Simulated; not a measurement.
# Ni2H: the equilibrium cell, part 2 of 3

The task: find the equilibrium cell of Ni2H, and whether it has a gap.

DFT r2SCAN, scalar-relativistic, plane waves, PAW. The steps go on from the part before.

### 3 Coarse relaxation

File input.yaml:

```yaml
crystal:
  lattice:
    - [2.6600010505, 0.0, 0.0]
    - [-1.3300005252, 2.3036284838, 0.0]
    - [0.0, 0.0, 4.33]
  atoms:
    - { symbol: Ni, position: [0.6666666667, 0.3333333333, 0.803], spin: 0.75 }
    - { symbol: Ni, position: [0.3333333333, 0.6666666667, 0.254], spin: 0.76 }
    - { symbol: H, position: [0.0, 0.0, 0.027] }
basis:
  ecutwfc: 500
kpoints:
  mp_grid: { grid: [12, 12, 6] }
hamiltonian:
  xc: r2scan
scf:
  occupations: { method: gaussian, width: 0.1 }
output:
  forces: true
  stress: true
  eigenvalues: true
  populations: true
magnetization:
  spin_polarized: true
relax:
  adjacent_minimum: "off"
  f_tol: 0.05
  max_steps: 80
  cell: { stress_tol: 0.5 }
```

Started as:

```console
$ dft run input.yaml --threads 1 --pin off --max-ram 2560MiB --backend cpu --events-out ev --progress --plain --runs-dir out
```

Output:

```text
Warning: RAYON_NUM_THREADS=1 ignored (pool sized by the plan → 1); use --threads N
Engine: dft, aarch64-unknown-linux-gnu
Pseudopotentials: kind: paw
Pseudopotential: Ni, paw, valence charge 18, recommended cutoff 500 eV (meta_gga), Ni.paw
Pseudopotential: H, paw, valence charge 1, recommended cutoff 500 eV (meta_gga), H.paw
Functional definition: r2SCAN
  parameter k0 = 0.174
  parameter k1 = 0.065
  parameter a1 = 4.9479
  exchange = r2scan_x(k0 = k0, k1 = k1, a1 = a1)
  correlation = r2scan_c
Crystal: 3 atoms, lattice volume = 26.533 Å³
Basis set: ecut = 500 eV, 687 PW (Γ), exchange–correlation on 80×80×128 points (64 copies of the dense FFT grid, shifted against one another)
Bands: 24, of which v1, the nominal top of the filled ones, is band 19 counted from 1 (18 counted from 0)
Symmetry: 6 space group operations
Space group: P3m1 (ITA 156), of the structure as read, at distance tolerance 3.0e-5 Å
Magnetic group: BNS 156.49 (UNI 1279), of the structure as read, at distance tolerance 3.0e-5 Å
k-points: 100 of 864 (time reversal used)
Non-local potential: Ni, projectors of the file, l = 0: 3, l = 1: 2, l = 2: 3, l = 3: 1
Non-local potential: H, projectors of the file, l = 0: 2, l = 1: 1
PAW form: soft (Blöchl's): semilocal exchange-correlation on the pseudo side does not see the compensation charge
PAW frozen core: Ni, regenerated for the run's functional (the file was generated under x = pbe(κ = 0.804, μ = 0.2195149727645171), c = pbe(β = 0.06672455060314922))
PAW one-centre angular grid: Ni, 590 points (default); XC on 160 Gauss nodes
PAW one-centre angular grid: H, 302 points (default); XC on 160 Gauss nodes
Initial density: superposition of atomic densities (chi_scale 0.1, normalization cell)
Starting moments: Σ|m| = 1.51 μB on 2 of 3 sites
Initial wavefunctions: pseudopotential atomic-orbital guess
Functional: x = r2scan, c = r2scan; τ floored in thin density (d = 2e-4 eV/Å³)
iter 1 solved again at ethr=1.27e-3 eV; its pass at ethr=3.10e-3 eV (dr2=4.71e-1 eV) is discarded
SCF iter   1: F=—  HF=-11703.700718 eV  |F-HF|=—  |Δ(HF+E_count)|=         —  Δρ=2.47e-2 (↑2.19e-2 ↓2.47e-2)  dr2=4.13e-1  dr2_τ=1.12e-2  dr2_m=6.80e-2  M=1.411 μB ∫|m|=1.571 μB  β_m=1.00  ethr=1.27e-3  ⟨swp⟩=3.5  Hψ=28071  notcnv=0
Mixer restart at iter 1: flushing history
preconditioner: auto → none  [metal: Δε(μ)=0.000 eV  Ē_g=9.555 eV  σ=0.100 eV  W_gap=0.00  n_scr=8 (ndim 8)  ℏωp=33.0 eV  f_vac=0.000  D(μ)=6.11/eV (n_scr^D=134)  sad-step TF]
SCF iter   2: F=—  HF=-11703.949719 eV  |F-HF|=—  |Δ(HF+E_count)|=   2.49e-1  Δρ=1.60e-2 (↑1.60e-2 ↓1.55e-2)  dr2=2.82e-1  dr2_τ=8.48e-4  dr2_m=1.45e-3  M=1.369 μB ∫|m|=1.601 μB  β_m=1.00  ethr=1.12e-3  ⟨swp⟩=4.8  Hψ=9838  notcnv=0  defer=14  κ⁻¹=1.0e0(r=1)
SCF iter   3: F=—  HF=-11704.521833 eV  |F-HF|=—  |Δ(HF+E_count)|=         —  Δρ=6.74e-2 (↑2.12e-2 ↓6.74e-2)  dr2=4.12e-1  dr2_τ=3.16e-3  dr2_m=4.28e-1  M=1.875 μB ∫|m|=2.148 μB  β_m=1.00  ethr=7.63e-4  ⟨swp⟩=2.3  Hψ=7524  notcnv=0  defer=135
Mixer restart at iter 3: flushing history
SCF iter   4: F=—  HF=-11707.642968 eV  |F-HF|=—  |Δ(HF+E_count)|=    3.12e0  Δρ=1.78e-1 (↑7.67e-2 ↓1.78e-1)  dr2=9.99e0  dr2_τ=1.14e-2  dr2_m=6.94e-1  M=1.126 μB ∫|m|=1.421 μB  β_m=0.75  ethr=1.35e-4  ⟨swp⟩=4.2  Hψ=14422  notcnv=0  defer=135
SCF iter   5: F=—  HF=-11705.971827 eV  |F-HF|=—  |Δ(HF+E_count)|=    1.67e0  Δρ=4.71e-2 (↑3.11e-2 ↓4.71e-2)  dr2=8.14e-1  dr2_τ=1.91e-2  dr2_m=3.32e-2  M=1.394 μB ∫|m|=1.699 μB  β_m=1.00  ethr=1.35e-4  ⟨swp⟩=4.8  Hψ=17244  notcnv=0  defer=155  κ⁻¹=1.0e0(r=1)
SCF iter   6: F=—  HF=-11705.761922 eV  |F-HF|=—  |Δ(HF+E_count)|=   2.10e-1  Δρ=2.43e-2 (↑7.65e-3 ↓2.43e-2)  dr2=1.95e-1  dr2_τ=2.99e-4  dr2_m=2.36e-2  M=1.312 μB ∫|m|=1.604 μB  β_m=1.00  ethr=1.35e-4  ⟨swp⟩=3.1  Hψ=11888  notcnv=0  defer=138  κ⁻¹=2.1e-2(r=2)
SCF iter   7: F=—  HF=-11705.800822 eV  |F-HF|=—  |Δ(HF+E_count)|=   3.89e-2  Δρ=1.16e-2 (↑5.43e-3 ↓1.16e-2)  dr2=5.22e-2  dr2_τ=7.72e-5  dr2_m=2.86e-3  M=1.299 μB ∫|m|=1.584 μB  β_m=1.00  ethr=1.35e-4  ⟨swp⟩=2.8  Hψ=9375  notcnv=0  defer=146  κ⁻¹=3.8e-4(r=3)
SCF iter   8: F=—  HF=-11705.875673 eV  |F-HF|=—  |Δ(HF+E_count)|=   7.49e-2  Δρ=9.31e-3 (↑3.06e-3 ↓9.31e-3)  dr2=1.89e-2  dr2_τ=5.02e-5  dr2_m=4.34e-3  M=1.260 μB ∫|m|=1.534 μB  β_m=1.00  ethr=1.35e-4  ⟨swp⟩=1.7  Hψ=6116  notcnv=0  defer=146  κ⁻¹=1.1e-4(r=4)
SCF iter   9: F=—  HF=-11705.914940 eV  |F-HF|=—  |Δ(HF+E_count)|=   3.93e-2  Δρ=7.63e-3 (↑2.96e-3 ↓7.63e-3)  dr2=7.90e-3  dr2_τ=3.82e-5  dr2_m=4.04e-3  M=1.214 μB ∫|m|=1.478 μB  β_m=1.00  ethr=5.10e-5  ⟨swp⟩=1.7  Hψ=5741  notcnv=0  defer=146  κ⁻¹=2.8e-6(r=5)
SCF iter  10: F=—  HF=-11705.956674 eV  |F-HF|=—  |Δ(HF+E_count)|=   4.17e-2  Δρ=2.93e-3 (↑1.92e-3 ↓2.93e-3)  dr2=1.08e-3  dr2_τ=2.00e-5  dr2_m=5.24e-4  M=1.081 μB ∫|m|=1.322 μB  β_m=1.00  ethr=2.13e-5  ⟨swp⟩=2.0  Hψ=9811  notcnv=0  defer=147  κ⁻¹=5.2e-7(r=6)
SCF iter  11: F=—  HF=-11705.963203 eV  |F-HF|=—  |Δ(HF+E_count)|=   6.53e-3  Δρ=2.39e-3 (↑1.75e-3 ↓2.39e-3)  dr2=5.04e-4  dr2_τ=8.86e-6  dr2_m=3.87e-4  M=1.076 μB ∫|m|=1.315 μB  β_m=1.00  ethr=2.92e-6  ⟨swp⟩=2.2  Hψ=6709  notcnv=0  defer=147  κ⁻¹=5.2e-7(r=7)
SCF iter  12: F=—  HF=-11705.970466 eV  |F-HF|=—  |Δ(HF+E_count)|=   7.26e-3  Δρ=1.68e-3 (↑8.22e-4 ↓1.68e-3)  dr2=3.85e-4  dr2_τ=3.46e-6  dr2_m=2.28e-4  M=1.037 μB ∫|m|=1.260 μB  β_m=1.00  ethr=1.36e-6  ⟨swp⟩=2.0  Hψ=8586  notcnv=0  defer=147  κ⁻¹=3.9e-7(r=8)
SCF iter  13: F=—  HF=-11705.972003 eV  |F-HF|=—  |Δ(HF+E_count)|=   1.54e-3  Δρ=1.68e-3 (↑1.12e-3 ↓1.68e-3)  dr2=1.27e-4  dr2_τ=2.82e-6  dr2_m=4.20e-4  M=1.037 μB ∫|m|=1.256 μB  β_m=1.00  ethr=1.04e-6  ⟨swp⟩=2.0  Hψ=8664  notcnv=0  defer=147  κ⁻¹=4.7e-6(r=8)
SCF iter  14: F=—  HF=-11705.972368 eV  |F-HF|=—  |Δ(HF+E_count)|=   3.65e-4  Δρ=6.59e-4 (↑3.73e-4 ↓6.59e-4)  dr2=3.92e-5  dr2_τ=5.54e-7  dr2_m=4.46e-5  M=1.025 μB ∫|m|=1.239 μB  β_m=1.00  ethr=3.44e-7  ⟨swp⟩=2.0  Hψ=8391  notcnv=0  defer=148  κ⁻¹=8.8e-6(r=8)
SCF iter  15: F=—  HF=-11705.972729 eV  |F-HF|=—  |Δ(HF+E_count)|=   3.61e-4  Δρ=5.94e-4 (↑3.88e-4 ↓5.94e-4)  dr2=2.44e-5  dr2_τ=2.90e-7  dr2_m=4.85e-5  M=1.020 μB ∫|m|=1.234 μB  β_m=1.00  ethr=1.06e-7  ⟨swp⟩=2.0  Hψ=8492  notcnv=0  defer=150  κ⁻¹=6.6e-5(r=8)
SCF iter  16: F=—  HF=-11705.972820 eV  |F-HF|=—  |Δ(HF+E_count)|=   9.03e-5  Δρ=2.85e-4 (↑2.19e-4 ↓2.85e-4)  dr2=6.23e-6  dr2_τ=7.80e-8  dr2_m=1.07e-5  M=1.022 μB ∫|m|=1.237 μB  β_m=1.00  ethr=6.60e-8  ⟨swp⟩=2.3  Hψ=8091  notcnv=0  defer=150  κ⁻¹=1.9e-5(r=8)
SCF iter  17: F=—  HF=-11705.972892 eV  |F-HF|=—  |Δ(HF+E_count)|=   7.19e-5  Δρ=3.21e-4 (↑2.22e-4 ↓3.21e-4)  dr2=3.52e-6  dr2_τ=8.84e-8  dr2_m=1.60e-5  M=1.021 μB ∫|m|=1.235 μB  β_m=1.00  ethr=1.68e-8  ⟨swp⟩=2.0  Hψ=8593  notcnv=0  defer=150  κ⁻¹=1.1e-5(r=8)
SCF iter  18: F=—  HF=-11705.972917 eV  |F-HF|=—  |Δ(HF+E_count)|=   2.57e-5  Δρ=8.34e-5 (↑4.14e-5 ↓8.34e-5)  dr2=6.91e-7  dr2_τ=9.03e-9  dr2_m=4.42e-7  M=1.023 μB ∫|m|=1.239 μB  β_m=1.00  ethr=9.51e-9  ⟨swp⟩=2.0  Hψ=8571  notcnv=0  defer=150  κ⁻¹=3.1e-5(r=8)
SCF iter  19: F=—  HF=-11706.413906 eV  |F-HF|=—  |Δ(HF+E_count)|=         —  Δρ=5.36e-2 (↑4.00e-2 ↓5.36e-2)  dr2=3.67e-2  dr2_τ=2.82e-3  dr2_m=4.97e-1  M=1.579 μB ∫|m|=1.858 μB  β_m=1.00  ethr=1.87e-9  ⟨swp⟩=2.2  Hψ=8626  notcnv=0  defer=150
Mixer restart at iter 19: flushing history
SCF iter  20: F=—  HF=-11705.942103 eV  |F-HF|=—  |Δ(HF+E_count)|=   4.72e-1  Δρ=3.54e-2 (↑1.20e-2 ↓3.54e-2)  dr2=8.22e-2  dr2_τ=1.07e-3  dr2_m=1.24e-1  M=1.266 μB ∫|m|=1.555 μB  β_m=1.00  ethr=1.35e-4  ⟨swp⟩=2.2  Hψ=9060  notcnv=0  defer=150
SCF iter  21: F=—  HF=-11705.883945 eV  |F-HF|=—  |Δ(HF+E_count)|=   5.82e-2  Δρ=8.71e-3 (↑7.23e-3 ↓8.71e-3)  dr2=1.35e-2  dr2_τ=2.81e-4  dr2_m=9.87e-4  M=1.259 μB ∫|m|=1.536 μB  β_m=1.00  ethr=1.35e-4  ⟨swp⟩=2.2  Hψ=11077  notcnv=0  defer=148  κ⁻¹=1.0e0(r=1)
SCF iter  22: F=—  HF=-11705.911942 eV  |F-HF|=—  |Δ(HF+E_count)|=   2.80e-2  Δρ=7.87e-3 (↑5.07e-3 ↓7.87e-3)  dr2=7.04e-3  dr2_τ=1.02e-4  dr2_m=2.25e-3  M=1.225 μB ∫|m|=1.494 μB  β_m=1.00  ethr=3.64e-5  ⟨swp⟩=2.2  Hψ=7626  notcnv=0  defer=148  κ⁻¹=2.4e-2(r=2)
SCF iter  23: F=—  HF=-11705.935112 eV  |F-HF|=—  |Δ(HF+E_count)|=   2.32e-2  Δρ=4.65e-3 (↑3.81e-3 ↓4.65e-3)  dr2=2.30e-3  dr2_τ=4.84e-5  dr2_m=8.48e-4  M=1.195 μB ∫|m|=1.452 μB  β_m=1.00  ethr=1.90e-5  ⟨swp⟩=1.9  Hψ=7169  notcnv=0  defer=148  κ⁻¹=3.2e-3(r=3)
SCF iter  24: F=—  HF=-11705.964075 eV  |F-HF|=—  |Δ(HF+E_count)|=   2.90e-2  Δρ=2.79e-3 (↑1.72e-3 ↓2.79e-3)  dr2=6.25e-4  dr2_τ=6.42e-6  dr2_m=8.30e-4  M=1.124 μB ∫|m|=1.365 μB  β_m=1.00  ethr=6.21e-6  ⟨swp⟩=2.0  Hψ=8621  notcnv=0  defer=148  κ⁻¹=1.6e-3(r=4)
SCF iter  25: F=—  HF=-11705.966362 eV  |F-HF|=—  |Δ(HF+E_count)|=   2.29e-3  Δρ=2.16e-3 (↑1.33e-3 ↓2.16e-3)  dr2=2.82e-4  dr2_τ=3.63e-6  dr2_m=5.13e-4  M=1.110 μB ∫|m|=1.348 μB  β_m=1.00  ethr=1.69e-6  ⟨swp⟩=2.3  Hψ=8086  notcnv=0  defer=148  κ⁻¹=1.2e-4(r=5)
SCF iter  26: F=—  HF=-11705.969020 eV  |F-HF|=—  |Δ(HF+E_count)|=   2.66e-3  Δρ=9.66e-4 (↑5.62e-4 ↓9.66e-4)  dr2=1.11e-4  dr2_τ=1.44e-6  dr2_m=3.63e-5  M=1.082 μB ∫|m|=1.315 μB  β_m=1.00  ethr=7.61e-7  ⟨swp⟩=2.0  Hψ=8439  notcnv=0  defer=148  κ⁻¹=3.8e-5(r=6)
SCF iter  27: F=—  HF=-11705.971828 eV  |F-HF|=—  |Δ(HF+E_count)|=   2.81e-3  Δρ=8.79e-4 (↑5.69e-4 ↓8.79e-4)  dr2=4.18e-5  dr2_τ=5.73e-7  dr2_m=8.81e-5  M=1.061 μB ∫|m|=1.288 μB  β_m=1.00  ethr=2.99e-7  ⟨swp⟩=2.0  Hψ=8893  notcnv=0  defer=148  κ⁻¹=2.6e-5(r=7)
SCF iter  28: F=—  HF=-11705.972771 eV  |F-HF|=—  |Δ(HF+E_count)|=   9.43e-4  Δρ=3.37e-4 (↑2.99e-4 ↓3.37e-4)  dr2=8.64e-6  dr2_τ=1.48e-7  dr2_m=1.23e-5  M=1.038 μB ∫|m|=1.258 μB  β_m=1.00  ethr=1.13e-7  ⟨swp⟩=2.2  Hψ=8822  notcnv=0  defer=148  κ⁻¹=1.9e-6(r=8)
SCF iter  29: F=—  HF=-11705.972913 eV  |F-HF|=—  |Δ(HF+E_count)|=   1.42e-4  Δρ=1.61e-4 (↑9.38e-5 ↓1.61e-4)  dr2=2.24e-6  dr2_τ=5.56e-8  dr2_m=2.19e-6  M=1.026 μB ∫|m|=1.241 μB  β_m=1.00  ethr=2.34e-8  ⟨swp⟩=2.9  Hψ=10006  notcnv=0  defer=148  κ⁻¹=1.7e-5(r=8)
SCF iter  30: F=—  HF=-11705.972914 eV  |F-HF|=—  |Δ(HF+E_count)|=         —  Δρ=1.16e-4 (↑6.79e-5 ↓1.16e-4)  dr2=1.21e-6  dr2_τ=2.51e-8  dr2_m=6.31e-7  M=1.026 μB ∫|m|=1.241 μB  ethr=6.05e-9  ⟨swp⟩=2.4  Hψ=8187  notcnv=0  defer=148
Mixer restart at iter 30: flushing history
SCF iter  31: F=—  HF=-11705.972923 eV  |F-HF|=—  |Δ(HF+E_count)|=         —  Δρ=4.61e-5 (↑3.26e-5 ↓4.61e-5)  dr2=4.74e-7  dr2_τ=2.42e-9  dr2_m=9.88e-8  M=1.024 μB ∫|m|=1.240 μB  β_m=1.00  ethr=1.87e-9  ⟨swp⟩=4.3  Hψ=16061  notcnv=0  defer=121
SCF iter  32: F=—  HF=-11705.972923 eV  |F-HF|=—  |Δ(HF+E_count)|=   5.89e-7  Δρ=4.32e-5 (↑2.09e-5 ↓4.32e-5)  dr2=4.25e-7  dr2_τ=2.29e-9  dr2_m=5.00e-8  M=1.024 μB ∫|m|=1.240 μB  β_m=1.00  ethr=1.28e-9  ⟨swp⟩=2.5  Hψ=10010  notcnv=0  defer=121  κ⁻¹=1.0e0(r=1)
SCF iter  33: F=—  HF=-11705.972924 eV  |F-HF|=—  |Δ(HF+E_count)|=   2.41e-7  Δρ=2.94e-5 (↑1.76e-5 ↓2.94e-5)  dr2=1.15e-7  dr2_τ=1.44e-9  dr2_m=1.33e-8  M=1.024 μB ∫|m|=1.240 μB  β_m=1.00  ethr=1.15e-9  ⟨swp⟩=1.8  Hψ=6215  notcnv=0  defer=121  κ⁻¹=4.2e-2(r=2)
SCF iter  34: F=—  HF=-11705.972924 eV  |F-HF|=—  |Δ(HF+E_count)|=   5.02e-7  Δρ=2.26e-5 (↑1.42e-5 ↓2.26e-5)  dr2=6.36e-8  dr2_τ=9.39e-10  dr2_m=8.84e-9  M=1.024 μB ∫|m|=1.240 μB  β_m=1.00  ethr=3.10e-10  ⟨swp⟩=2.5  Hψ=8257  notcnv=0  defer=121  κ⁻¹=3.7e-3(r=3)
SCF iter  35: F=—  HF=-11705.972925 eV  |F-HF|=—  |Δ(HF+E_count)|=   5.12e-7  Δρ=1.26e-5 (↑7.28e-6 ↓1.26e-5)  dr2=1.70e-8  dr2_τ=2.65e-10  dr2_m=5.22e-9  M=1.024 μB ∫|m|=1.240 μB  β_m=1.00  ethr=1.72e-10  ⟨swp⟩=2.0  Hψ=8454  notcnv=0  defer=121  κ⁻¹=2.7e-3(r=4)
SCF iter  36: F=—  HF=-11705.972925 eV  |F-HF|=—  |Δ(HF+E_count)|=   7.39e-8  Δρ=7.73e-6 (↑4.29e-6 ↓7.73e-6)  dr2=6.71e-9  dr2_τ=7.31e-11  dr2_m=2.94e-9  M=1.024 μB ∫|m|=1.240 μB  β_m=1.00  ethr=4.59e-11  ⟨swp⟩=2.0  Hψ=8478  notcnv=0  defer=121  κ⁻¹=5.0e-4(r=5)
SCF iter  37: F=—  HF=-11705.972925 eV  |F-HF|=—  |Δ(HF+E_count)|=   2.60e-8  Δρ=1.52e-5 (↑5.77e-6 ↓1.52e-5)  dr2=1.00e-7  dr2_τ=1.59e-10  dr2_m=5.78e-9  M=1.024 μB ∫|m|=1.240 μB  β_m=1.00  ethr=1.81e-11  ⟨swp⟩=2.1  Hψ=7195  notcnv=0  defer=121  κ⁻¹=9.5e-5(r=6)
SCF iter  38: F=-11705.972925 eV  HF=-11705.972925 eV  |F-HF|=1.23e-8  |Δ(HF+E_count)|=   2.96e-8  Δρ=7.87e-6 (↑3.34e-6 ↓7.87e-6)  dr2=2.98e-8  dr2_τ=3.97e-11  dr2_m=1.35e-9  M=1.024 μB ∫|m|=1.240 μB  ethr=1.81e-11  ⟨swp⟩=4.8  Hψ=19248  notcnv=0
SCF 1 converged in 38 iterations: F = -11705.972925 eV  dr2 = 2.98e-8
relax step   1: F+E_penalty+E_count = -11705.97292485 eV  Δ(F+E_penalty+E_count) = +0.000e0 eV  max|allowed force component| = 1.001e0 eV/Å  Δτ_max = 0.0000 Å  P = -14.201 GPa  Ω = 26.533 Å³  (38 SCF iters, dr2 threshold 1.00e-7 eV, accepted)
[... from here on, the SCF cycles and remarks between the steps are left out, and one step in 2 is shown ...]
relax step   2: F+E_penalty+E_count = -11706.27458718 eV  Δ(F+E_penalty+E_count) = -3.017e-1 eV  max|allowed force component| = 1.038e0 eV/Å  Δτ_max = 0.0668 Å  P = -7.970 GPa  Ω = 24.337 Å³  energy of the carried Pulay correction = +3.097e-3 eV  (25 SCF iters, dr2 threshold 3.00e-7 eV, accepted)
relax step   4: F+E_penalty+E_count = -11706.40665803 eV  Δ(F+E_penalty+E_count) = -1.321e-1 eV  max|allowed force component| = 4.309e-1 eV/Å  Δτ_max = 0.0531 Å  P = -2.264 GPa  Ω = 23.280 Å³  energy of the carried Pulay correction = +4.683e-3 eV  (29 SCF iters, accepted)
relax step   6: F+E_penalty+E_count = -11706.42487065 eV  Δ(F+E_penalty+E_count) = -3.824e-3 eV  max|allowed force component| = 2.713e-2 eV/Å  Δτ_max = 0.0078 Å  P = -0.261 GPa  Ω = 23.005 Å³  energy of the carried Pulay correction = +5.108e-3 eV  (19 SCF iters, dr2 threshold 3.00e-7 eV, accepted)
relax step   8: F+E_penalty+E_count = -11706.42498042 eV  Δ(F+E_penalty+E_count) = -2.219e-5 eV  max|allowed force component| = 9.914e-3 eV/Å  Δτ_max = 0.0008 Å  P = +0.016 GPa  Ω = 22.977 Å³  energy of the carried Pulay correction = +5.151e-3 eV  (18 SCF iters, accepted)
relax step  10: F+E_penalty+E_count = -11706.42494335 eV  Δ(F+E_penalty+E_count) = +1.538e-4 eV  max|allowed force component| = 5.895e-2 eV/Å  Δτ_max = 0.0255 Å  P = +0.729 GPa  Ω = 22.930 Å³  energy of the carried Pulay correction = +5.224e-3 eV  (21 SCF iters, rejected (line search))
relax step  12: F+E_penalty+E_count = -11706.42519513 eV  Δ(F+E_penalty+E_count) = +1.563e-5 eV  max|allowed force component| = 2.168e-2 eV/Å  Δτ_max = 0.0180 Å  P = +0.211 GPa  Ω = 22.984 Å³  energy of the carried Pulay correction = +5.140e-3 eV  (20 SCF iters, accepted)
[... 51 lines left out ...]
Step cancelled. What follows is not a result of the run: it is the report of the last solve that finished, which converged after 20 SCF iterations.
Magnetization: 0.6184 μB (18.8092 up, 18.1908 down)
Absolute magnetization: 0.7522 μB (∫|ρ↑−ρ↓|, with the PAW one-centre terms)
Spin contamination: 0.0160 ħ² per cell (⟨S²⟩ above its minimum at these occupations)
Per-site moments (μB) at R_I (Å): [(0.19622812875000187, 0.7339237922219991), (0.4687448905631042, 0.7630045164567011), (-0.007387741168495495, 0.7339237922219991)]
Free energy (F): -11706.425195 eV
Harris-Foulkes:  -11706.425195 eV  (|F-HF|=1.07e-9)
Internal energy: -11706.409447 eV  (E = F + TS)
E sigma→0 (E₀):  -11706.417321 eV
Entropy (-TS):   -0.015748 eV (-5.249 meV/atom)
Fermi energy:    17.775484 eV
--- Per-component energies (eV) ---
  E_band       = -615.430625
  E_kinetic    = 581.503062
  E_local      = -6990.178778  (includes V_loc(G=0)·N_el)
  E_nonlocal   = 1289.520167
  E_hartree    = 2933.274652
  E_xc         = -167.100285
  E_vxc        = -247.306196  (∫ρ·V_xc dr)
  E_paw        = -3295.137005  (= ΣΔE_a)
  E_vpaw       = -1133.445862  (= ΣTr[D̂ρ^β])
  E_aug_tail   = 0.000187  (compensation charges beyond the density's cutoff)
  E_vtau       = 17.927143  (kinetic-family band-sum trace: ∫τ·v_τ [+ j·A + Jᵃ·Aᵃ] dr)
  E_ewald      = -6057.691310
  E_core_change = -0.600137  (= ΣΔE_core)
  E_smearing   = -0.015748  (= −TS)
  E_closure    = 0.000000  (closes the sum)
  Σ components = -11706.425195   (vs F -11706.425195, Δ=0.00e0)
--- Forces (eV/Å), atoms counted from 1 ---
  atom   1  Ni    -0.00000000    -0.00000000    -0.02167704
  atom   2  Ni     0.00000000     0.00000000     0.00997701
  atom   3  H      0.00000000    -0.00000000     0.01170178
  max |Σ_I F_I| component: 1.75e-6 eV/Å
--- Stress (GPa, compression-positive) ---
       -0.087118      -0.000000       0.000000
        0.000000      -0.087118       0.000000
       -0.000000       0.000000       0.059859
  P = ⅓ Tr σ = -0.0381 GPa (-0.381 kbar)
--- Band table (eV; the first three rows and the last of 200) ---
  k-point 0 ↑: bands = ["-89.4127", "-89.0833", "-48.3223", "-48.2736", "-48.2736", "-47.9748", "-47.9362", "-47.9362", "5.7124", "12.6276", "14.4700", "15.3612", "15.3612", "15.3838", "15.7644", "15.7644", "16.2173", "16.2173", "17.0865", "17.0865", "22.3613", "33.5082", "41.3870", "41.4477"]
  k-point 1 ↑: bands = ["-89.4125", "-89.0834", "-48.3163", "-48.2735", "-48.2735", "-47.9810", "-47.9363", "-47.9363", "5.8927", "12.0957", "14.4109", "15.3287", "15.3287", "15.3561", "15.7030", "15.7030", "16.3316", "16.3316", "17.0724", "17.0724", "23.4394", "33.2444", "39.1961", "41.4098"]
  k-point 2 ↑: bands = ["-89.4123", "-89.0836", "-48.3037", "-48.2733", "-48.2733", "-47.9940", "-47.9365", "-47.9365", "6.3317", "11.0169", "14.4203", "15.2782", "15.2902", "15.2902", "15.5829", "15.5829", "16.5715", "16.5715", "17.0040", "17.0040", "26.0005", "32.0562", "36.4450", "40.9589"]
  k-point 99 ↓: bands = ["-88.7339", "-88.6082", "-47.7430", "-47.7307", "-47.6789", "-47.5938", "-47.5603", "-47.5315", "10.5875", "14.4497", "14.5142", "14.5579", "15.2513", "15.3417", "16.2106", "16.6351", "17.5695", "17.8215", "20.7426", "22.6077", "22.6910", "24.3139", "26.1361", "26.2431"]
End of that report.
Error: SIGTERM received: cancelled by the caller after 43 completed SCF iterations
```

It took 15 min on 1 thread of Arm Neoverse V2, shared host.

The run hit its time limit, so its numbers aren't used.

(Continued in part 3 of 3.)
